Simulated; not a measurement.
# SbW4: one candidate of a structure search

Aim: relax a trial structure of SbW4 and see where it ends.

Program: an electronic-structure code. Level of theory: DFT PBE, scalar-relativistic, plane waves, PAW. These are calculated values, not measurements.

### 1 Starting point

Symmetry: Im-3m, No. 229, cubic system. The conventional cell has a = 5.753 Å, b = 5.753 Å, c = 5.753 Å, α = 90.00°, β = 90.00°, γ = 90.00°. Sb (site symmetry m-3m) is surrounded by 8 W at 2.49 Å. Around W (site symmetry -3m) lie 2 Sb at 2.49 Å.

Structure file:

```xyz
5
Lattice="-2.8763 2.8763 2.8763 2.8763 -2.8763 2.8763 2.8763 2.8763 -2.8763" Properties=species:S:1:pos:R:3 pbc="T T T"
Sb    0.0000    0.0000    0.0000
W     1.4381    1.4381   -1.4381
W    -1.4381    1.4381    1.4381
W     1.4381    1.4381    1.4381
W     1.4381   -1.4381    1.4381
```

The cell is invented: species swapped into a database cell of NiHg4 (Im-3m, No. 229), with Sb on the Ni sites and W on the Hg sites. Its size is a rough estimate.

### 2 Probe: one point on a coarse mesh

input.yaml reads:

```yaml
crystal:
  lattice:
    - [-2.8762963, 2.8762963, 2.8762963]
    - [2.8762963, -2.8762963, 2.8762963]
    - [2.8762963, 2.8762963, -2.8762963]
  atoms:
    - { symbol: Sb, position: [0.0, 0.0, 0.0] }
    - { symbol: W, position: [0.0, 0.0, 0.5] }
    - { symbol: W, position: [0.5, 0.0, 0.0] }
    - { symbol: W, position: [0.5, 0.5, 0.5] }
    - { symbol: W, position: [0.0, 0.5, 0.0] }
basis:
  ecutwfc: 420
kpoints:
  mp_grid: { grid: [4, 4, 4] }
hamiltonian:
  xc: pbe
scf:
  occupations: { method: gaussian, width: 0.1 }
  lower_state_search: "off"
output:
  forces: true
  stress: true
  eigenvalues: true
```

The run is started by

```console
$ dft run input.yaml --threads 1 --pin off --max-ram 2048MiB --backend cpu --events-out ev --progress --plain --runs-dir out
```

Output, shortened:

```text
Warning: RAYON_NUM_THREADS=1 ignored (pool sized by the plan → 1); use --threads N
[...]
Pseudopotentials: kind: paw
Pseudopotential: Sb, paw, valence charge 15, recommended cutoff 420 eV (normal), Sb.paw
Pseudopotential: W, paw, valence charge 14, recommended cutoff 420 eV (normal), W.paw
Functional definition: PBE
[...]
Crystal: 5 atoms, lattice volume = 95.183 Å³
Basis set: ecut = 420 eV, 1865 PW (Γ), exchange–correlation on 72×72×72 points (8 copies of the dense FFT grid, shifted against one another)
Bands: 43, of which v1, the nominal top of the filled ones, is band 36 counted from 1 (35 counted from 0)
Symmetry: 48 space group operations
Space group: Im-3m (ITA 229), of the structure as read, at distance tolerance 4.6e-5 Å
k-points: 8 of 64
[...]
SCF iter   1: F=—  HF=-48012.409669 eV  |F-HF|=—  |Δ(HF+E_count)|=         —  Δρ=5.32e-3  dr2=3.27e-2  ethr=1.77e-3  ⟨swp⟩=5.8  Hψ=1353  notcnv=0
[...]
SCF iter   7: F=-48012.400708 eV  HF=-48012.400708 eV  |F-HF|=1.28e-9  |Δ(HF+E_count)|=   3.05e-8  Δρ=2.79e-6  dr2=7.04e-9  ethr=1.41e-10  ⟨swp⟩=8.6  Hψ=1330  notcnv=0
[...]
SCF converged after 7 iterations
Free energy (F): -48012.400708 eV
[...]
E sigma→0 (E₀):  -48012.391781 eV
Entropy (-TS):   -0.017855 eV (-3.571 meV/atom)
Fermi energy:    17.881908 eV
[...]
--- Forces (eV/Å), atoms counted from 1 ---
  atom   1  Sb    -0.00000000     0.00000000     0.00000000
  atom   2  W      0.00000000    -0.00000000    -0.00000000
  atom   3  W      0.00000000    -0.00000000     0.00000000
  atom   4  W      0.00000000     0.00000000     0.00000000
  atom   5  W      0.00000000    -0.00000000     0.00000000
[...]
--- Stress (GPa, compression-positive) ---
       23.486128       0.000000      -0.000000
       -0.000000      23.486128      -0.000000
       -0.000000       0.000000      23.486128
  P = ⅓ Tr σ = 23.4861 GPa (234.861 kbar)
--- Band table (eV; the first three rows and the last of 8) ---
[...]
```

It took 1.1 s on 1 thread of Intel Xeon 6975P-C (Granite Rapids), shared host; peak memory 0.42 GiB.

Read-out: pressure 23.5 GPa, largest force 0.00 eV/Å, gap on this mesh none (metal). A guess like this is first relaxed loosely on the coarse mesh.

### 3 Coarse relaxation

input.yaml: that of step 2 with these lines changed.

```diff
@@ -24 +24,6 @@
   eigenvalues: true
+relax:
+  adjacent_minimum: "off"
+  f_tol: 0.04
+  max_steps: 70
+  cell: { stress_tol: 0.4 }
```

The run is started by

```console
$ dft run input.yaml --threads 1 --pin off --max-ram 2048MiB --backend cpu --events-out ev --progress --plain --runs-dir out
```

Output:

```text
Warning: RAYON_NUM_THREADS=1 ignored (pool sized by the plan → 1); use --threads N
Engine: dft, x86_64-unknown-linux-gnu
[... 4 set-up lines as earlier in the session ...]
  parameter kappa = 0.804
  parameter beta = 0.06672455060314922
  exchange = pbe_x(kappa = kappa, mu = beta*pi^2/3)
  correlation = pbe_c(beta = beta)
Crystal: 5 atoms, lattice volume = 95.183 Å³
Basis set: ecut = 420 eV, 1865 PW (Γ), exchange–correlation on 72×72×72 points (8 copies of the dense FFT grid, shifted against one another)
Bands: 43, of which v1, the nominal top of the filled ones, is band 36 counted from 1 (35 counted from 0)
[... 2 set-up lines as earlier in the session ...]
k-points: 8 of 64
Non-local potential: Sb, projectors of the file, l = 0: 2, l = 1: 2, l = 2: 2, l = 3: 2
Non-local potential: W, projectors of the file, l = 0: 3, l = 1: 2, l = 2: 2, l = 3: 1
PAW form: soft (Blöchl's): semilocal exchange-correlation on the pseudo side does not see the compensation charge
PAW one-centre angular grid: Sb, 590 points (default); XC on 64 Gauss nodes
PAW one-centre angular grid: W, 590 points (default); XC on 64 Gauss nodes
Initial density: superposition of atomic densities (neutral atoms: chi_scale 0, normalization atom), corrected by the library's trained network
Initial wavefunctions: pseudopotential atomic-orbital guess
Functional: x = pbe(κ = 0.804, μ = 0.2195149727645171), c = pbe(β = 0.06672455060314922)
SCF iter   1: F=—  HF=-48012.409671 eV  |F-HF|=—  |Δ(HF+E_count)|=         —  Δρ=5.32e-3  dr2=3.27e-2  ethr=1.77e-3  ⟨swp⟩=5.8  Hψ=1353  notcnv=0
preconditioner: auto → Resta (q_TF=auto, 2.598 Å⁻¹)  ε∞=18.5  [insulator: Δε(μ)=0.132 eV  Ē_g=4.906 eV  σ=0.100 eV  W_gap=0.60  n_scr=18 (ndim 8)  ℏωp=20.5 eV  f_vac=0.000  D(μ)=3.57/eV (n_scr^D=18)  ε∞_Penn≈18.5]
SCF iter   2: F=—  HF=-48012.403850 eV  |F-HF|=—  |Δ(HF+E_count)|=   5.82e-3  Δρ=3.09e-3  dr2=1.25e-2  ethr=4.61e-5  ⟨swp⟩=1.2  Hψ=410  notcnv=0
SCF iter   3: F=—  HF=-48012.400776 eV  |F-HF|=—  |Δ(HF+E_count)|=   3.07e-3  Δρ=6.11e-4  dr2=2.90e-4  ethr=1.76e-5  ⟨swp⟩=2.0  Hψ=425  notcnv=0
SCF iter   4: F=—  HF=-48012.400721 eV  |F-HF|=—  |Δ(HF+E_count)|=   5.48e-5  Δρ=1.44e-4  dr2=4.06e-5  ethr=4.08e-7  ⟨swp⟩=2.5  Hψ=566  notcnv=0
SCF iter   5: F=—  HF=-48012.400707 eV  |F-HF|=—  |Δ(HF+E_count)|=   1.36e-5  Δρ=4.17e-5  dr2=1.39e-6  ethr=5.71e-8  ⟨swp⟩=2.0  Hψ=446  notcnv=0
SCF iter   6: F=—  HF=-48012.400708 eV  |F-HF|=—  |Δ(HF+E_count)|=   6.12e-7  Δρ=1.28e-5  dr2=1.38e-7  ethr=1.96e-9  ⟨swp⟩=2.0  Hψ=475  notcnv=0
SCF iter   7: F=-48012.400708 eV  HF=-48012.400708 eV  |F-HF|=1.27e-9  |Δ(HF+E_count)|=   3.11e-8  Δρ=2.79e-6  dr2=7.08e-9  ethr=1.41e-10  ⟨swp⟩=8.8  Hψ=1343  notcnv=0
SCF 1 converged in 7 iterations: F = -48012.400708 eV  dr2 = 7.08e-9
relax step   1: F+E_penalty+E_count = -48012.40070796 eV  Δ(F+E_penalty+E_count) = +0.000e0 eV  max|allowed force component| = 9.340e-29 eV/Å  Δτ_max = 0.0000 Å  P = +23.486 GPa  Ω = 95.183 Å³  (7 SCF iters, dr2 threshold 1.00e-7 eV, accepted)
Crystal: 5 atoms, lattice volume = 109.794 Å³
Basis set: ecut = 420 eV, 2123 PW (Γ), exchange–correlation on 72×72×72 points (8 copies of the dense FFT grid, shifted against one another)
Initial density: handed on by an earlier stage of this run
Initial wavefunctions: those handed on with the density
iter 1 solved again at ethr=1.89e-4 eV; its pass at ethr=3.10e-3 eV (dr2=1.34e-1 eV) is discarded
SCF iter   1: F=—  HF=-48013.088896 eV  |F-HF|=—  |Δ(HF+E_count)|=         —  Δρ=8.02e-3  dr2=1.32e-1  ethr=1.89e-4  ⟨swp⟩=1.2  Hψ=1710  notcnv=0
preconditioner: auto → Resta (q_TF=auto, 2.537 Å⁻¹)  ε∞=21.1  [insulator: Δε(μ)=0.125 eV  Ē_g=4.255 eV  σ=0.100 eV  W_gap=0.53  n_scr=18 (ndim 8)  ℏωp=19.1 eV  f_vac=0.000  D(μ)=3.05/eV (n_scr^D=18)  ε∞_Penn≈21.1]
SCF iter   2: F=—  HF=-48013.066934 eV  |F-HF|=—  |Δ(HF+E_count)|=   2.20e-2  Δρ=4.74e-3  dr2=5.17e-2  ethr=1.86e-4  ⟨swp⟩=1.0  Hψ=344  notcnv=0
SCF iter   3: F=—  HF=-48013.052653 eV  |F-HF|=—  |Δ(HF+E_count)|=   1.43e-2  Δρ=1.01e-3  dr2=1.79e-3  ethr=7.28e-5  ⟨swp⟩=2.0  Hψ=439  notcnv=0
SCF iter   4: F=—  HF=-48013.052356 eV  |F-HF|=—  |Δ(HF+E_count)|=   2.97e-4  Δρ=2.93e-4  dr2=1.16e-4  ethr=2.52e-6  ⟨swp⟩=2.0  Hψ=453  notcnv=0
SCF iter   5: F=—  HF=-48013.052368 eV  |F-HF|=—  |Δ(HF+E_count)|=   1.21e-5  Δρ=9.54e-5  dr2=1.00e-5  ethr=1.63e-7  ⟨swp⟩=2.0  Hψ=478  notcnv=0
SCF iter   6: F=-48013.052373 eV  HF=-48013.052373 eV  |F-HF|=3.07e-7  |Δ(HF+E_count)|=   4.66e-6  Δρ=2.04e-5  dr2=4.56e-7  ethr=7.04e-10  ⟨swp⟩=5.6  Hψ=1556  notcnv=0
SCF 2 converged in 6 iterations: F = -48013.052373 eV  dr2 = 4.56e-7
relax step   2: F+E_penalty+E_count = -48013.05237304 eV  Δ(F+E_penalty+E_count) = -6.517e-1 eV  max|allowed force component| = 1.325e-29 eV/Å  Δτ_max = 0.0000 Å  P = -5.475 GPa  Ω = 109.794 Å³  energy of the carried Pulay correction = -5.894e-3 eV  (6 SCF iters, dr2 threshold 5.00e-7 eV, accepted)
Crystal: 5 atoms, lattice volume = 106.698 Å³
Basis set: ecut = 420 eV, 2093 PW (Γ), exchange–correlation on 72×72×72 points (8 copies of the dense FFT grid, shifted against one another)
iter 1 solved again at ethr=5.83e-6 eV; its pass at ethr=3.10e-3 eV (dr2=4.14e-3 eV) is discarded
SCF iter   1: F=—  HF=-48013.118479 eV  |F-HF|=—  |Δ(HF+E_count)|=         —  Δρ=1.48e-3  dr2=4.10e-3  ethr=5.83e-6  ⟨swp⟩=2.1  Hψ=1635  notcnv=0
preconditioner: auto → Resta (q_TF=auto, 2.549 Å⁻¹)  ε∞=20.3  [insulator: Δε(μ)=0.140 eV  Ē_g=4.404 eV  σ=0.100 eV  W_gap=0.58  n_scr=18 (ndim 8)  ℏωp=19.4 eV  f_vac=0.000  D(μ)=3.08/eV (n_scr^D=18)  ε∞_Penn≈20.3]
SCF iter   2: F=—  HF=-48013.117805 eV  |F-HF|=—  |Δ(HF+E_count)|=   6.74e-4  Δρ=8.75e-4  dr2=1.59e-3  ethr=5.78e-6  ⟨swp⟩=1.0  Hψ=344  notcnv=0
SCF iter   3: F=—  HF=-48013.117373 eV  |F-HF|=—  |Δ(HF+E_count)|=   4.33e-4  Δρ=1.71e-4  dr2=4.72e-5  ethr=2.24e-6  ⟨swp⟩=2.0  Hψ=451  notcnv=0
SCF iter   4: F=—  HF=-48013.117358 eV  |F-HF|=—  |Δ(HF+E_count)|=   1.41e-5  Δρ=4.84e-5  dr2=3.22e-6  ethr=6.65e-8  ⟨swp⟩=2.0  Hψ=448  notcnv=0
iter 5 did not close the SCF: its close was put off for the readings that it lacked (scf_convergence_deferred on its scf_iter line)
SCF iter   5: F=-48013.117358 eV  HF=-48013.117358 eV  |F-HF|=8.33e-8  |Δ(HF+E_count)|=   6.99e-8  Δρ=1.49e-5  dr2=2.41e-7  ethr=4.54e-9  ⟨swp⟩=2.0  Hψ=482  notcnv=0
SCF iter   6: F=-48013.117359 eV  HF=-48013.117358 eV  |F-HF|=5.08e-9  |Δ(HF+E_count)|=   1.05e-7  Δρ=3.25e-6  dr2=1.16e-8  ethr=3.39e-10  ⟨swp⟩=3.4  Hψ=1235  notcnv=0
SCF 3 converged in 6 iterations: F = -48013.117359 eV  dr2 = 1.16e-8
relax step   3: F+E_penalty+E_count = -48013.11735850 eV  Δ(F+E_penalty+E_count) = -6.499e-2 eV  max|allowed force component| = 1.394e-29 eV/Å  Δτ_max = 0.0000 Å  P = -1.012 GPa  Ω = 106.698 Å³  energy of the carried Pulay correction = -4.716e-3 eV  (6 SCF iters, dr2 threshold 5.00e-7 eV, accepted)
Crystal: 5 atoms, lattice volume = 106.021 Å³
iter 1 solved again at ethr=3.29e-7 eV; its pass at ethr=3.10e-3 eV (dr2=2.34e-4 eV) is discarded
SCF iter   1: F=—  HF=-48013.119700 eV  |F-HF|=—  |Δ(HF+E_count)|=         —  Δρ=3.37e-4  dr2=2.13e-4  ethr=3.29e-7  ⟨swp⟩=3.2  Hψ=1640  notcnv=0
preconditioner: auto → Resta (q_TF=auto, 2.552 Å⁻¹)  ε∞=20.3  [insulator: Δε(μ)=0.137 eV  Ē_g=4.426 eV  σ=0.100 eV  W_gap=0.57  n_scr=18 (ndim 8)  ℏωp=19.4 eV  f_vac=0.000  D(μ)=3.08/eV (n_scr^D=18)  ε∞_Penn≈20.3]
SCF iter   2: F=—  HF=-48013.119661 eV  |F-HF|=—  |Δ(HF+E_count)|=   3.89e-5  Δρ=1.99e-4  dr2=8.30e-5  ethr=3.00e-7  ⟨swp⟩=1.0  Hψ=344  notcnv=0
SCF iter   3: F=—  HF=-48013.119638 eV  |F-HF|=—  |Δ(HF+E_count)|=   2.28e-5  Δρ=4.00e-5  dr2=2.60e-6  ethr=1.17e-7  ⟨swp⟩=2.0  Hψ=449  notcnv=0
iter 4 did not close the SCF: its close was put off for the readings that it lacked (scf_convergence_deferred on its scf_iter line)
SCF iter   4: F=-48013.119638 eV  HF=-48013.119638 eV  |F-HF|=1.14e-8  |Δ(HF+E_count)|=   4.78e-7  Δρ=1.12e-5  dr2=1.62e-7  ethr=3.66e-9  ⟨swp⟩=2.0  Hψ=454  notcnv=0
iter 5 did not close the SCF: its close was put off for the readings that it lacked (scf_convergence_deferred on its scf_iter line)
SCF iter   5: F=-48013.119638 eV  HF=-48013.119638 eV  |F-HF|=4.25e-9  |Δ(HF+E_count)|=   2.96e-9  Δρ=3.39e-6  dr2=1.19e-8  ethr=2.28e-10  ⟨swp⟩=2.0  Hψ=474  notcnv=0
SCF iter   6: F=-48013.119638 eV  HF=-48013.119638 eV  |F-HF|=3.20e-10  |Δ(HF+E_count)|=   5.30e-9  Δρ=7.38e-7  dr2=5.88e-10  ethr=1.68e-11  ⟨swp⟩=1.4  Hψ=876  notcnv=0
SCF 4 converged in 6 iterations: F = -48013.119638 eV  dr2 = 5.88e-10
relax step   4: F+E_penalty+E_count = -48013.11963787 eV  Δ(F+E_penalty+E_count) = -2.279e-3 eV  max|allowed force component| = 6.502e-30 eV/Å  Δτ_max = 0.0000 Å  P = +0.064 GPa  Ω = 106.021 Å³  energy of the carried Pulay correction = -4.453e-3 eV  (6 SCF iters, dr2 threshold 5.00e-7 eV, accepted)
Initial wavefunctions: pseudopotential atomic-orbital guess (no wavefunctions were taken with the density)
iter 1 solved again at ethr=6.49e-8 eV; its pass at ethr=3.10e-3 eV (dr2=4.61e-5 eV) is discarded
SCF iter   1: F=—  HF=-48013.123274 eV  |F-HF|=—  |Δ(HF+E_count)|=         —  Δρ=3.16e-4  dr2=7.45e-6  ethr=6.49e-8  ⟨swp⟩=3.8  Hψ=2223  notcnv=0
preconditioner: auto → Resta (q_TF=auto, 2.552 Å⁻¹)  ε∞=20.3  [insulator: Δε(μ)=0.136 eV  Ē_g=4.425 eV  σ=0.100 eV  W_gap=0.57  n_scr=18 (ndim 8)  ℏωp=19.4 eV  f_vac=0.000  D(μ)=3.08/eV (n_scr^D=18)  ε∞_Penn≈20.3]
SCF iter   2: F=—  HF=-48013.123472 eV  |F-HF|=—  |Δ(HF+E_count)|=   1.98e-4  Δρ=1.63e-4  dr2=2.01e-6  ethr=1.05e-8  ⟨swp⟩=1.0  Hψ=344  notcnv=0
SCF iter   3: F=—  HF=-48013.123537 eV  |F-HF|=—  |Δ(HF+E_count)|=   6.53e-5  Δρ=4.48e-6  dr2=6.20e-9  ethr=2.84e-9  ⟨swp⟩=2.5  Hψ=633  notcnv=0
iter 4 did not close the SCF: its close was put off for the readings that it lacked (scf_convergence_deferred on its scf_iter line)
SCF iter   4: F=-48013.123537 eV  HF=-48013.123537 eV  |F-HF|=4.37e-10  |Δ(HF+E_count)|=  7.20e-10  Δρ=1.15e-6  dr2=7.56e-10  ethr=8.73e-12  ⟨swp⟩=2.0  Hψ=493  notcnv=0
iter 5 did not close the SCF: its close was put off for the readings that it lacked (scf_convergence_deferred on its scf_iter line)
SCF iter   5: F=-48013.123537 eV  HF=-48013.123537 eV  |F-HF|=7.28e-12  |Δ(HF+E_count)|=  6.69e-10  Δρ=1.22e-7  dr2=7.12e-12  ethr=1.06e-12  ⟨swp⟩=2.0  Hψ=500  notcnv=0
SCF iter   6: F=-48013.123537 eV  HF=-48013.123537 eV  |F-HF|=5.09e-11  |Δ(HF+E_count)|=  4.37e-11  Δρ=3.90e-8  dr2=6.86e-13  ethr=1.00e-12  ⟨swp⟩=2.0  Hψ=774  notcnv=0
SCF 5 converged in 6 iterations: F = -48013.123537 eV  dr2 = 6.86e-13
relax step   5: F+E_penalty+E_count = -48013.12353701 eV  Δ(F+E_penalty+E_count) = -3.899e-3 eV  max|allowed force component| = 9.729e-30 eV/Å  Δτ_max = 0.0000 Å  P = +0.048 GPa  Ω = 106.021 Å³  stress off target by 4.85e-2 GPa  SCF on the basis re-selected at this cell (its energy is not comparable with the rows above)  (6 SCF iters)
basis re-selected at this cell: Δ(F+E_penalty+E_count) = -3.899e-3 eV, ΔP = -0.015 GPa vs the last step (what re-selecting the basis moved, of the pressure what is left beyond the Pulay correction that the steps carried, after the strain that the cell walked since its last selection, with what the two solves' SCF thresholds leave and, on support functions, any second-order correction that the steps lacked; it is no measure of the basis error at this ecutwfc). This SCF's stress stands 4.85e-2 GPa from its target on what of the cell is left free (relax.cell.stress_tol is 4.00e-1 GPa) and its largest allowed force component is 9.73e-30 eV/Å (relax.f_tol is 4.00e-2 eV/Å): within both
SCF converged after 6 iterations
Free energy (F): -48013.123537 eV
Harris-Foulkes:  -48013.123537 eV  (|F-HF|=5.09e-11)
Internal energy: -48013.108131 eV  (E = F + TS)
E sigma→0 (E₀):  -48013.115834 eV
Entropy (-TS):   -0.015406 eV (-3.081 meV/atom)
Fermi energy:    15.731181 eV
--- Per-component energies (eV) ---
  E_band       = -782.571094
  E_kinetic    = 1997.945362
  E_local      = -5258.609525  (includes V_loc(G=0)·N_el)
  E_nonlocal   = 377.779561
  E_hartree    = 2072.396797
  E_xc         = -1197.566807
  E_vxc        = -1040.414353  (∫ρ·V_xc dr)
  E_paw        = -38831.538394  (= ΣΔE_a)
  E_vpaw       = -1004.065510  (= ΣTr[D̂ρ^β])
  E_aug_tail   = -0.000239  (compensation charges beyond the density's cutoff)
  E_ewald      = -7173.514886
  E_smearing   = -0.015406  (= −TS)
  E_closure    = 0.000000  (closes the sum)
  Σ components = -48013.123537   (vs F -48013.123537, Δ=0.00e0)
--- Forces (eV/Å), atoms counted from 1 ---
  atom   1  Sb     0.00000000     0.00000000    -0.00000000
  atom   2  W      0.00000000     0.00000000    -0.00000000
  atom   3  W      0.00000000    -0.00000000     0.00000000
  atom   4  W     -0.00000000    -0.00000000    -0.00000000
  atom   5  W      0.00000000     0.00000000     0.00000000
  max |Σ_I F_I| component: 4.34e-29 eV/Å
--- Stress (GPa, compression-positive) ---
        0.048467       0.000000      -0.000000
        0.000000       0.048467       0.000000
        0.000000       0.000000       0.048467
  P = ⅓ Tr σ = 0.0485 GPa (0.485 kbar)
--- Band table (eV; the first three rows and the last of 8) ---
  k-point 0: bands = ["-58.3889", "-58.3493", "-58.3493", "-58.3493", "-22.8585", "-22.8585", "-22.8585", "-22.7439", "-22.7439", "-22.7439", "-22.4407", "-22.4286", "-22.4286", "-22.4286", "-22.3335", "-22.3335", "-13.5102", "-13.5102", "-13.5102", "-13.3927", "-13.3927", "3.0289", "10.4194", "11.8991", "11.8991", "12.7761", "12.7761", "12.8751", "12.8751", "12.8751", "13.2204", "13.2204", "13.2204", "16.0325", "16.0325", "16.0325", "16.6816", "16.6816", "16.6816", "18.2525", "18.2525", "18.2525", "18.7861"]
  k-point 1: bands = ["-58.3830", "-58.3551", "-58.3494", "-58.3493", "-22.8514", "-22.8400", "-22.7997", "-22.7172", "-22.7142", "-22.6840", "-22.5006", "-22.4852", "-22.4800", "-22.4184", "-22.3938", "-22.3552", "-13.5087", "-13.4900", "-13.4694", "-13.3900", "-13.3899", "3.5336", "10.1781", "11.2294", "11.3651", "11.6600", "12.4188", "13.0551", "13.1858", "13.3487", "13.6423", "13.7023", "14.3132", "15.6223", "16.0000", "16.0485", "16.4313", "16.5929", "17.0731", "17.1490", "17.3350", "17.7820", "17.8095"]
  k-point 2: bands = ["-58.3691", "-58.3688", "-58.3494", "-58.3493", "-22.8478", "-22.8267", "-22.6607", "-22.6478", "-22.6443", "-22.6356", "-22.5808", "-22.5750", "-22.5424", "-22.5358", "-22.3916", "-22.3899", "-13.5072", "-13.4700", "-13.4286", "-13.3871", "-13.3871", "4.2238", "8.8148", "10.4281", "11.4843", "12.3955", "12.7949", "13.0077", "13.6627", "14.0185", "14.0993", "14.2390", "14.7865", "15.1998", "15.2216", "15.2591", "15.4903", "15.9705", "16.3747", "16.6851", "17.1376", "17.2836", "17.4760"]
  k-point 7: bands = ["-58.3688", "-58.3688", "-58.3688", "-58.3299", "-22.9746", "-22.7911", "-22.7911", "-22.7800", "-22.7800", "-22.7800", "-22.4384", "-22.4384", "-22.4384", "-22.3653", "-22.3653", "-22.3653", "-13.4265", "-13.4265", "-13.4265", "-13.3820", "-13.3820", "5.6279", "8.5992", "8.5992", "8.5992", "12.7848", "12.7848", "12.7848", "13.0976", "13.0976", "13.0976", "14.7737", "14.7737", "15.2989", "15.2989", "15.2989", "16.2457", "16.2457", "16.2457", "17.4888", "18.6805", "18.6805", "20.1293"]
--- Relaxed structure (4 steps of the walk, 4 accepted, 1 SCFs on fresh bases) ---
  F+E_penalty+E_count = -48013.12353701 eV   max|allowed force component| = 9.729e-30 eV/Å   (the final SCF, on the basis selected at the relaxed cell)
  cell:  # Å, volume = 106.0210 Å³
    - [-2.9815626001082127, 2.9815626001082127, 2.9815626001082127]
    - [2.9815626001082127, -2.9815626001082127, 2.9815626001082127]
    - [2.9815626001082127, 2.9815626001082127, -2.9815626001082127]
  atoms:
    - { symbol: Sb, position: [-6.561950330011056e-34, 1.816812098173162e-33, 7.767206513074493e-34] }
    - { symbol: W, position: [0.0, 0.0, 0.5] }
    - { symbol: W, position: [0.5, 0.0, 0.0] }
    - { symbol: W, position: [0.5, 0.5, 0.5] }
    - { symbol: W, position: [0.0, 0.5, 0.0] }
```

Run time: 5.7 s. Hardware: 1 thread of Intel Xeon 6975P-C (Granite Rapids), shared host; peak memory 0.43 GiB.

The steps of the relaxation:

| step | E - E(step 1) (eV/cell) | largest force component (eV/Å) | pressure (GPa) | volume (Å³) |
| --- | --- | --- | --- | --- |
| 1 | 0.0000 | 0.0000 | 23.49 | 95.18 |
| 2 | -0.6517 | 0.0000 | -5.48 | 109.79 |
| 3 | -0.7167 | 0.0000 | -1.01 | 106.70 |
| 4 | -0.7189 | 0.0000 | 0.06 | 106.02 |
| 5 | -0.7228 | 0.0000 | 0.05 | 106.02 |

Step 1 is the start. Step 5 repeats the geometry before it on a plane-wave basis chosen anew for that cell, so its energy need not be comparable with the rows above.

Lengths and angles in the start's conventional setting:

|  | before | after | change |
| --- | --- | --- | --- |
| a (Å) | 5.753 | 5.963 | +3.7 % |
| b (Å) | 5.753 | 5.963 | +3.7 % |
| c (Å) | 5.753 | 5.963 | +3.7 % |
| volume (Å³/atom) | 19.04 | 21.20 | +11.4 % |
| shortest distance (Å) | 2.491 | 2.582 | +3.7 % |
| space group (0.01 Å) | Im-3m | Im-3m | same |

Forces and stress were held to the start's 48 operations: a distortion of lower symmetry was not tested.

(Continued in part 2 of 2.)
